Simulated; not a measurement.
# CH4AlNS: one molecule under many settings

How do the results and run time of CH4AlNS respond when the settings are drawn wide?

Method: the settings change from run to run; program: unnamed code, Gaussian basis.

### 1 The geometry

An earlier PBE0-D4 in a triple-zeta def2 set relaxation fixed the geometry.

SMILES `[NH2][AlH][CH]=S`, 8 atoms, charge 0, spin multiplicity 1.

Atoms are counted from 1 here; the program's logs count them from 0.

Bond lengths: N1–Al2 1.757 Å, N1–H5 1.006 Å, N1–H6 1.008 Å, Al2–C3 1.975 Å, Al2–H7 1.582 Å, C3–S4 1.619 Å, C3–H8 1.095 Å. Angles: Al2–N1–H5 126.2°, Al2–N1–H6 122.6°, H5–N1–H6 111.2°, N1–Al2–C3 115.2°, N1–Al2–H7 121.1°, C3–Al2–H7 123.7°, Al2–C3–S4 119.1°, Al2–C3–H8 124.1°, S4–C3–H8 116.8°.

### 2 r2SCAN0/def2-TZVPD

Set apart from the defaults: charge +1, multiplicity 2, atoms shaken by 0.08 Å.

in.yaml

```yaml
crystal:
  periodic: [false, false, false]
  atoms:
    - {symbol: N, position_ang: [-0.673353, 1.056350, 0.555645]}
    - {symbol: Al, position_ang: [0.667072, 0.270065, 0.385734]}
    - {symbol: C, position_ang: [0.423312, -1.277855, -0.757862]}
    - {symbol: S, position_ang: [-1.073274, -1.549671, -1.499823]}
    - {symbol: H, position_ang: [-0.776291, 2.097381, 1.156568]}
    - {symbol: H, position_ang: [-1.785169, 0.999542, 0.080183]}
    - {symbol: H, position_ang: [1.880570, 0.464177, 1.024247]}
    - {symbol: H, position_ang: [1.158994, -2.108307, -1.253165]}
basis:
  gaussian: {orbitals: def2-TZVPD}
total_charge: 1
magnetization: {spin_polarized: true, initial_magnetization: 1}
hamiltonian: {xc: {name: r2SCAN0}}
output: {forces: true}
```

Started as:

```sh
dft run in.yaml --threads 2 --pin off --events-out ev --progress --plain --max-ram 4352MiB
```

Standard output:

```text
Functional definition: r2SCAN0
  name "r2SCAN0"
  cite "Bursch, Neugebauer, Ehlert & Grimme, J. Chem. Phys. 156, 134105 (2022) doi:10.1063/5.0086040"
  cite "Furness, Kaplan, Ning, Perdew & Sun, J. Phys. Chem. Lett. 11, 8208 (2020) doi:10.1021/acs.jpclett.0c02405"
  cite "Furness, Kaplan, Ning, Perdew & Sun, J. Phys. Chem. Lett. 11, 9248 (2020) doi:10.1021/acs.jpclett.0c03077"
  parent r2scan
  parameter a = 0.25
  parameter k0 = 0.174
  parameter k1 = 0.065
  parameter a1 = 4.9479
  exchange = (1 - a)*r2scan_x(k0 = k0, k1 = k1, a1 = a1) + a*exact_x
  correlation = r2scan_c
1166 factors; their error is unknown
mean field evaluation 1: about -19991.2149 eV, gradient 6.9e1 eV
mean field evaluation 2: about -19925.9228 eV, gradient 1.1e2 eV
mean field evaluation 4: about -20011.1346 eV, gradient 8.9e0 eV
mean field evaluation 8: about -20011.5746 eV, gradient 2.8e-1 eV
mean field evaluation 16: about -20011.6286 eV, gradient 2.7e-2 eV
mean field evaluation 32: about -20009.9338 eV, gradient 7.5e0 eV
mean field -20011.62863456 eV, -735.4137879512 hartree, gradient 5.3e-5 eV, S^2 0.795414; 2 other end points of the search recorded, 0 dependent functions left out
the calculation of the forces begins
reference -20011.62864698 eV, -735.4137884073 hartree; 23, 22 occupied and 176, 177 virtual orbitals, 1166 factors
Total energy: -20011.62864698 eV, -735.4137884073 hartree
Atom 0 at    -0.673353     1.056350     0.555645 Å, force   -11.847932     8.004482     1.009416 eV/Å
Atom 1 at     0.667072     0.270065     0.385734 Å, force     3.522542    -2.976082    -1.058624 eV/Å
Atom 2 at     0.423312    -1.277855    -0.757862 Å, force    -2.071269    -3.829962    -4.285579 eV/Å
Atom 3 at    -1.073274    -1.549671    -1.499823 Å, force     3.046957     0.547510     1.648185 eV/Å
Atom 4 at    -0.776291     2.097381     1.156568 Å, force     0.583152    -4.324863    -2.359712 eV/Å
Atom 5 at    -1.785169     0.999542     0.080183 Å, force     4.780715     0.133229     2.016825 eV/Å
Atom 6 at     1.880570     0.464177     1.024247 Å, force     3.313046     0.455008     1.546741 eV/Å
Atom 7 at     1.158994    -2.108307    -1.253165 Å, force    -1.327212     1.990678     1.482747 eV/Å
Dipole moment:    -0.093620    -0.212341    -0.300370 e Å
```

Wall time 12 s (2 threads of Intel Xeon 6975P-C, shared host); peak memory 0.68 GiB.

Largest force 14.334 eV/Å, ⟨S²⟩ 0.795.

### 3 BHLYP/6-31++G**

Options: multiplicity 3, D4 dispersion, high accuracy.

in.yaml

```yaml
crystal:
  periodic: [false, false, false]
  atoms:
    - {symbol: N, position_ang: [-0.778950, 1.194001, 0.579553]}
    - {symbol: Al, position_ang: [0.662336, 0.211305, 0.367762]}
    - {symbol: C, position_ang: [0.446630, -1.354383, -0.816846]}
    - {symbol: S, position_ang: [-0.994612, -1.631117, -1.501361]}
    - {symbol: H, position_ang: [-0.855179, 2.023969, 1.143247]}
    - {symbol: H, position_ang: [-1.654904, 0.977137, 0.129888]}
    - {symbol: H, position_ang: [2.018763, 0.585305, 1.090792]}
    - {symbol: H, position_ang: [1.248216, -2.063317, -1.048835]}
basis:
  gaussian: {orbitals: "6-31++G**"}
magnetization: {spin_polarized: true, initial_magnetization: 2}
hamiltonian: {xc: {name: BHLYP}, dispersion: d4}
accuracy: high
```

Launched as before.

Standard output:

```text
Functional definition: BHLYP
  name "BHLYP"
  cite "Becke, J. Chem. Phys. 98, 1372 (1993) doi:10.1063/1.464304"
  cite "Becke, Phys. Rev. A 38, 3098 (1988) doi:10.1103/PhysRevA.38.3098"
  cite "Lee, Yang & Parr, Phys. Rev. B 37, 785 (1988) doi:10.1103/PhysRevB.37.785"
  parameter a = 0.5
  exchange = (1 - a)*b88_x + a*exact_x
  correlation = lyp_c
2225 factors; integrals over basis functions are off by at most 1.2e-8 eV
mean field evaluation 1: about -20011.1808 eV, gradient 4.8e1 eV
mean field evaluation 2: about -20005.0735 eV, gradient 5.7e1 eV
mean field evaluation 4: about -20021.2045 eV, gradient 1.6e0 eV
mean field evaluation 8: about -20021.2768 eV, gradient 2.0e-1 eV
mean field evaluation 16: about -20021.2780 eV, gradient 1.9e-4 eV
mean field -20021.27802964 eV, -735.7683966795 hartree, gradient 7.8e-8 eV, S^2 2.009733; 0 other end points of the search recorded, 0 dependent functions left out
reference -20021.27805830 eV, -735.7683977328 hartree; 24, 22 occupied and 84, 86 virtual orbitals, 2225 factors
Total energy: -20021.50500736 eV, -735.7767379571 hartree
```

Wall time 5.5 s (2 threads of Intel Xeon 6975P-C, shared host); peak memory 0.6 GiB.

⟨S²⟩ 2.010.

### 4 HSE06/def2-mTZVPP

Changes to in.yaml since step 3:

```diff
@@ -12,5 +12,4 @@
 basis:
-  gaussian: {orbitals: "6-31++G**"}
-magnetization: {spin_polarized: true, initial_magnetization: 2}
-hamiltonian: {xc: {name: BHLYP}, dispersion: d4}
-accuracy: high
+  gaussian: {orbitals: def2-mTZVPP}
+hamiltonian: {xc: {name: HSE06}}
+output: {forces: true}
```

Same command.

Standard output:

```text
Functional definition: HSE06
  name "HSE06"
  cite "Heyd, Scuseria & Ernzerhof, J. Chem. Phys. 118, 8207 (2003) doi:10.1063/1.1564060"
  cite "Krukau, Vydrov, Izmaylov & Scuseria, J. Chem. Phys. 125, 224106 (2006) doi:10.1063/1.2404663"
  cite "Heyd & Scuseria, J. Chem. Phys. 120, 7274 (2004) doi:10.1063/1.1668634"
  cite "Ernzerhof & Perdew, J. Chem. Phys. 109, 3313 (1998) doi:10.1063/1.476928"
  cite "Perdew, Burke & Ernzerhof, Phys. Rev. Lett. 77, 3865 (1996) doi:10.1103/PhysRevLett.77.3865"
  parent pbe
  parameter a = 0.25
  parameter omega = 0.11/bohr
  # The whole range is PBE's own exchange, as in plane waves. The composition of these papers is wPBEh.
  exchange = pbe_x - a*pbe_x_sr(omega) + a*exact_x_sr(omega)
  correlation = pbe_c
1019 factors; integrals over basis functions are off by at most 1.1e-3 eV
91 factors; integrals over basis functions are off by at most 4.7e-7 eV
mean field evaluation 1: about -20004.0519 eV, gradient 7.3e1 eV
mean field evaluation 2: about -19972.6688 eV, gradient 1.2e2 eV
mean field evaluation 4: about -20014.7426 eV, gradient 1.1e1 eV
mean field evaluation 8: about -20015.1160 eV, gradient 1.3e0 eV
mean field evaluation 16: about -20015.1209 eV, gradient 7.2e-5 eV
mean field -20015.12092459 eV, -735.5421272425 hartree, gradient 7.1e-5 eV, S^2 0.000000; 0 other end points of the search recorded, 0 dependent functions left out
the calculation of the forces begins
reference -20015.12096482 eV, -735.5421287209 hartree; 23, 23 occupied and 89, 89 virtual orbitals, 1019 factors
Total energy: -20015.12096482 eV, -735.5421287209 hartree
Atom 0 at    -0.778950     1.194001     0.579553 Å, force    -0.075232     0.053877     0.012838 eV/Å
Atom 1 at     0.662336     0.211305     0.367762 Å, force     0.167315    -0.026691     0.037551 eV/Å
Atom 2 at     0.446630    -1.354383    -0.816846 Å, force     0.393016     0.033556     0.156824 eV/Å
Atom 3 at    -0.994612    -1.631117    -1.501361 Å, force    -0.435728    -0.102983    -0.220568 eV/Å
Atom 4 at    -0.855179     2.023969     1.143247 Å, force    -0.013413     0.039293     0.023368 eV/Å
Atom 5 at    -1.654904     0.977137     0.129888 Å, force    -0.052328     0.003552    -0.015132 eV/Å
Atom 6 at     2.018763     0.585305     1.090792 Å, force     0.004475     0.008074     0.007293 eV/Å
Atom 7 at     1.248216    -2.063317    -1.048835 Å, force     0.011895    -0.008678    -0.002175 eV/Å
Dipole moment:     0.107899     0.196024     0.175947 e Å
```

It took 1.8 s on 2 threads of Intel Xeon 6975P-C, shared host.

Largest force 0.499 eV/Å, dipole 1.37 D.

### 5 wB97X-V/cc-pVTZ-DK

Set apart from the defaults: a grid of angular degree 23, high accuracy.

Changes to in.yaml since step 4:

```diff
@@ -12,4 +12,5 @@
 basis:
-  gaussian: {orbitals: def2-mTZVPP}
-hamiltonian: {xc: {name: HSE06}}
+  gaussian: {orbitals: cc-pVTZ-DK, final_grid: {core_spheres: 8, valence_spheres: 7, degree: 23}}
+hamiltonian: {xc: {name: wB97X-V}}
+accuracy: high
 output: {forces: true}
```

Same command.

Standard output:

```text
Functional definition: wB97X-V
  name "wB97X-V"
  cite "Mardirossian & Head-Gordon, Phys. Chem. Chem. Phys. 16, 9904 (2014) doi:10.1039/C3CP54374A"
  cite "Becke, J. Chem. Phys. 107, 8554 (1997) doi:10.1063/1.475007"
  cite "Vydrov & Van Voorhis, J. Chem. Phys. 133, 244103 (2010) doi:10.1063/1.3521275"
  parameter omega = 0.3/bohr
  parameter cx = 0.167
  parameter cx1 = 0.603
  parameter cx2 = 1.194
  parameter css0 = 0.556
  parameter css1 = -0.257
  parameter cos0 = 1.219
  parameter cos1 = -1.850
  parameter b = 6.0
  parameter c = 0.01
  exchange = spin_sum(e_x_unif_sr(omega)*poly(b97_u_x, 1 - cx, cx1, cx2)) + cx*exact_x_sr(omega) + exact_x_lr(omega)
  correlation = spin_sum(e_c_pw_same_spin*poly(b97_u_same, css0, css1))
      + integral(e_c_pw_opposite_spin*poly(b97_u_opposite, cos0, cos1)) + vv10(b, c)
3220 factors; integrals over basis functions are off by at most 8.7e-9 eV
478 factors; integrals over basis functions are off by at most 2.4e-9 eV
mean field evaluation 1: about -20059.9337 eV, gradient 5.3e1 eV
mean field evaluation 2: about -20059.8201 eV, gradient 5.3e1 eV
mean field evaluation 4: about -20065.3998 eV, gradient 1.1e0 eV
mean field evaluation 8: about -20065.4795 eV, gradient 1.2e-1 eV
mean field evaluation 16: about -20065.4796 eV, gradient 2.9e-4 eV
mean field -20065.47956753 eV, -737.3927732361 hartree, gradient 3.4e-8 eV, S^2 0.000000; 0 other end points of the search recorded, 0 dependent functions left out
the calculation of the forces begins
reference -20065.47956736 eV, -737.3927732300 hartree; 23, 23 occupied and 161, 161 virtual orbitals, 3220 factors
Total energy: -20065.47956736 eV, -737.3927732300 hartree
Relativity: scalar
Atom 0 at    -0.778950     1.194001     0.579553 Å, force    -0.083276     0.055648     0.011376 eV/Å
Atom 1 at     0.662336     0.211305     0.367762 Å, force     0.124389     0.002679     0.043893 eV/Å
Atom 2 at     0.446630    -1.354383    -0.816846 Å, force     0.098540    -0.070220    -0.016627 eV/Å
Atom 3 at    -0.994612    -1.631117    -1.501361 Å, force    -0.036844    -0.022516    -0.028355 eV/Å
Atom 4 at    -0.855179     2.023969     1.143247 Å, force    -0.026827     0.028960     0.011501 eV/Å
Atom 5 at    -1.654904     0.977137     0.129888 Å, force    -0.032382     0.018674     0.002344 eV/Å
Atom 6 at     2.018763     0.585305     1.090792 Å, force     0.003388    -0.014016    -0.008749 eV/Å
Atom 7 at     1.248216    -2.063317    -1.048835 Å, force    -0.046988     0.000791    -0.015383 eV/Å
Dipole moment:     0.117971     0.190564     0.175480 e Å
```

Wall time 22 s (2 threads of Intel Xeon 6975P-C, shared host); peak memory 1.1 GiB.

Largest force 0.132 eV/Å, dipole 1.37 D.

### 6 wPBEh/6-31G

Set apart from the defaults: atoms shaken by 0.08 Å, the search for lower states set to full.

in.yaml

```yaml
crystal:
  periodic: [false, false, false]
  atoms:
    - {symbol: N, position_ang: [-0.980951, 1.068675, 0.595133]}
    - {symbol: Al, position_ang: [0.643846, 0.166827, 0.389667]}
    - {symbol: C, position_ang: [0.580022, -1.276710, -0.842421]}
    - {symbol: S, position_ang: [-0.973851, -1.664756, -1.516129]}
    - {symbol: H, position_ang: [-0.772899, 2.024433, 1.022752]}
    - {symbol: H, position_ang: [-1.672625, 1.035399, 0.188142]}
    - {symbol: H, position_ang: [1.845393, 0.654300, 1.086903]}
    - {symbol: H, position_ang: [1.362584, -2.037455, -1.047021]}
basis:
  gaussian: {orbitals: 6-31G}
hamiltonian: {xc: {name: wPBEh}}
scf: {lower_state_search: full}
output: {forces: true}
```

Launched as before.

Standard output:

```text
Functional definition: wPBEh
  name "wPBEh"
  cite "Heyd, Scuseria & Ernzerhof, J. Chem. Phys. 118, 8207 (2003) doi:10.1063/1.1564060"
  cite "Krukau, Vydrov, Izmaylov & Scuseria, J. Chem. Phys. 125, 224106 (2006) doi:10.1063/1.2404663"
  cite "Heyd & Scuseria, J. Chem. Phys. 120, 7274 (2004) doi:10.1063/1.1668634"
  cite "Ernzerhof & Perdew, J. Chem. Phys. 109, 3313 (1998) doi:10.1063/1.476928"
  cite "Perdew, Burke & Ernzerhof, Phys. Rev. Lett. 77, 3865 (1996) doi:10.1103/PhysRevLett.77.3865"
  parent pbe
  parameter a = 0.25
  parameter omega = 0.11/bohr
  exchange = wpbe_x - a*pbe_x_sr(omega) + a*exact_x_sr(omega)
  correlation = pbe_c
665 factors; integrals over basis functions are off by at most 2.4e-4 eV
100 factors; integrals over basis functions are off by at most 2.8e-7 eV
mean field evaluation 1: about -20001.0762 eV, gradient 6.5e1 eV
mean field evaluation 2: about -20001.2215 eV, gradient 6.5e1 eV
mean field evaluation 4: about -20008.6329 eV, gradient 2.5e1 eV
mean field evaluation 8: about -20010.6031 eV, gradient 1.8e-1 eV
mean field evaluation 16: about -20010.6167 eV, gradient 3.6e-5 eV
mean field -20010.61669186 eV, -735.3765997427 hartree, gradient 3.6e-5 eV, S^2 0.000000; 0 other end points of the search recorded, 0 dependent functions left out
the calculation of the forces begins
reference -20010.61673215 eV, -735.3766012233 hartree; 23, 23 occupied and 29, 29 virtual orbitals, 665 factors
Total energy: -20010.61673215 eV, -735.3766012233 hartree
Atom 0 at    -0.980951     1.068675     0.595133 Å, force    19.695841     2.705945    10.537766 eV/Å
Atom 1 at     0.643846     0.166827     0.389667 Å, force    -3.179533     0.919234    -0.350322 eV/Å
Atom 2 at     0.580022    -1.276710    -0.842421 Å, force    -1.316667    -2.231910    -1.164314 eV/Å
Atom 3 at    -0.973851    -1.664756    -1.516129 Å, force     1.409457     0.335934     0.398453 eV/Å
Atom 4 at    -0.772899     2.024433     1.022752 Å, force    -0.903103    -1.844314    -0.567428 eV/Å
Atom 5 at    -1.672625     1.035399     0.188142 Å, force   -17.127935    -1.200365    -9.919312 eV/Å
Atom 6 at     1.845393     0.654300     1.086903 Å, force     1.671738     0.727946     1.102115 eV/Å
Atom 7 at     1.362584    -2.037455    -1.047021 Å, force    -0.249798     0.587529    -0.036958 eV/Å
Dipole moment:     0.317603     0.272774     0.174122 e Å
```

Wall time 1 s (2 threads of Intel Xeon 6975P-C, shared host).

Largest force 22.501 eV/Å, dipole 2.18 D.

### 7 rPW86-PBE/def2-mTZVP

Options: charge +1, multiplicity 2, atoms shaken by 0.03 Å, D3(BJ) with three-body dispersion.

in.yaml

```yaml
crystal:
  periodic: [false, false, false]
  atoms:
    - {symbol: N, position_ang: [-0.843670, 1.138968, 0.556779]}
    - {symbol: Al, position_ang: [0.682555, 0.291970, 0.351281]}
    - {symbol: C, position_ang: [0.413710, -1.404279, -0.769567]}
    - {symbol: S, position_ang: [-0.993105, -1.660350, -1.456385]}
    - {symbol: H, position_ang: [-0.896509, 2.080027, 1.131304]}
    - {symbol: H, position_ang: [-1.725302, 0.942126, 0.111654]}
    - {symbol: H, position_ang: [2.050418, 0.562067, 1.068306]}
    - {symbol: H, position_ang: [1.249969, -2.070329, -1.033332]}
basis:
  gaussian: {orbitals: def2-mTZVP}
total_charge: 1
magnetization: {spin_polarized: true, initial_magnetization: 1}
hamiltonian: {xc: {name: rPW86-PBE}, dispersion: d3bjatm}
output: {forces: true}
```

Same command.

Standard output:

```text
Functional definition: rPW86-PBE
  name "rPW86-PBE"
  cite "Murray, Lee & Langreth, J. Chem. Theory Comput. 5, 2754 (2009) doi:10.1021/ct900365q"
  cite "Perdew, Burke & Ernzerhof, Phys. Rev. Lett. 77, 3865 (1996) doi:10.1103/PhysRevLett.77.3865"
  parent pbe
  exchange = rpw86_x
  correlation = pbe_c
955 factors; their error is unknown
mean field evaluation 1: about -20005.0559 eV, gradient 9.2e1 eV
mean field evaluation 2: about -19888.3596 eV, gradient 1.4e2 eV
mean field evaluation 4: about -20002.9750 eV, gradient 6.3e1 eV
mean field evaluation 8: about -20034.5864 eV, gradient 2.3e1 eV
mean field evaluation 16: about -20039.8317 eV, gradient 1.5e-1 eV
mean field evaluation 32: about -20039.8320 eV, gradient 1.9e-5 eV
mean field evaluation 64: about -20039.3265 eV, gradient 5.4e0 eV
mean field -20039.83197654 eV, -736.4502416520 hartree, gradient 3.0e-6 eV, S^2 0.754211; 6 other end points of the search recorded, 0 dependent functions left out
the calculation of the forces begins
reference -20039.83208936 eV, -736.4502457978 hartree; 23, 22 occupied and 71, 72 virtual orbitals, 955 factors
Total energy: -20040.00294073 eV, -736.4565244701 hartree
Atom 0 at    -0.843670     1.138968     0.556779 Å, force     0.288657     2.384746     1.425553 eV/Å
Atom 1 at     0.682555     0.291970     0.351281 Å, force     0.291733     0.172518     0.577238 eV/Å
Atom 2 at     0.413710    -1.404279    -0.769567 Å, force     0.357007    -0.146938    -0.370274 eV/Å
Atom 3 at    -0.993105    -1.660350    -1.456385 Å, force    -0.616789    -0.206403    -0.289856 eV/Å
Atom 4 at    -0.896509     2.080027     1.131304 Å, force    -0.036259    -2.318173    -1.428392 eV/Å
Atom 5 at    -1.725302     0.942126     0.111654 Å, force    -0.535505     0.116996    -0.045706 eV/Å
Atom 6 at     2.050418     0.562067     1.068306 Å, force     0.094975    -0.045206    -0.154520 eV/Å
Atom 7 at     1.249969    -2.070329    -1.033332 Å, force     0.156181     0.042460     0.285958 eV/Å
Dipole moment:     0.086124    -0.116347    -0.159647 e Å
```

Run time: 7.5 s. Hardware: 2 threads of Intel Xeon 6975P-C, shared host.

Largest force 2.793 eV/Å, ⟨S²⟩ 0.754.

### 8 r2SCAN50/cc-pVTZ

Set apart from the defaults: atoms shaken by 0.08 Å, a grid of angular degree 11, relativity set to scalar.

in.yaml

```yaml
crystal:
  periodic: [false, false, false]
  atoms:
    - {symbol: N, position_ang: [-0.805701, 1.165706, 0.516510]}
    - {symbol: Al, position_ang: [0.703426, 0.151771, 0.324813]}
    - {symbol: C, position_ang: [0.435169, -1.304025, -0.714388]}
    - {symbol: S, position_ang: [-0.943763, -1.538051, -1.541019]}
    - {symbol: H, position_ang: [-0.891441, 2.089580, 1.127484]}
    - {symbol: H, position_ang: [-1.625029, 0.854396, 0.063290]}
    - {symbol: H, position_ang: [2.035479, 0.576809, 0.959808]}
    - {symbol: H, position_ang: [1.245505, -2.040891, -0.984840]}
basis:
  gaussian: {orbitals: cc-pVTZ, final_grid: {core_spheres: 5, valence_spheres: 4, degree: 11}}
hamiltonian: {xc: {name: r2SCAN50}, pseudopotentials: {relativity: scalar}}
```

Launched as before.

Standard output:

```text
Functional definition: r2SCAN50
  name "r2SCAN50"
  cite "Bursch, Neugebauer, Ehlert & Grimme, J. Chem. Phys. 156, 134105 (2022) doi:10.1063/5.0086040"
  cite "Furness, Kaplan, Ning, Perdew & Sun, J. Phys. Chem. Lett. 11, 8208 (2020) doi:10.1021/acs.jpclett.0c02405"
  cite "Furness, Kaplan, Ning, Perdew & Sun, J. Phys. Chem. Lett. 11, 9248 (2020) doi:10.1021/acs.jpclett.0c03077"
  parent r2scan
  parameter a = 0.5
  parameter k0 = 0.174
  parameter k1 = 0.065
  parameter a1 = 4.9479
  exchange = (1 - a)*r2scan_x(k0 = k0, k1 = k1, a1 = a1) + a*exact_x
  correlation = r2scan_c
1283 factors; their error is unknown
mean field evaluation 1: about -20052.9779 eV, gradient 5.6e1 eV
mean field evaluation 2: about -20048.7606 eV, gradient 6.7e1 eV
mean field evaluation 4: about -20059.2847 eV, gradient 1.7e0 eV
mean field evaluation 8: about -20059.2809 eV, gradient 1.0e-1 eV
mean field evaluation 16: about -20059.3662 eV, gradient 1.8e-4 eV
mean field -20059.36621083 eV, -737.1681115213 hartree, gradient 4.3e-5 eV, S^2 0.000000; 0 other end points of the search recorded, 0 dependent functions left out
reference -20059.36621672 eV, -737.1681117377 hartree; 23, 23 occupied and 161, 161 virtual orbitals, 1283 factors
Total energy: -20059.36621672 eV, -737.1681117377 hartree
Relativity: scalar
```

Wall time 1.6 s (2 threads of Intel Xeon 6975P-C, shared host).

(Part 1 of 2 ends here.)
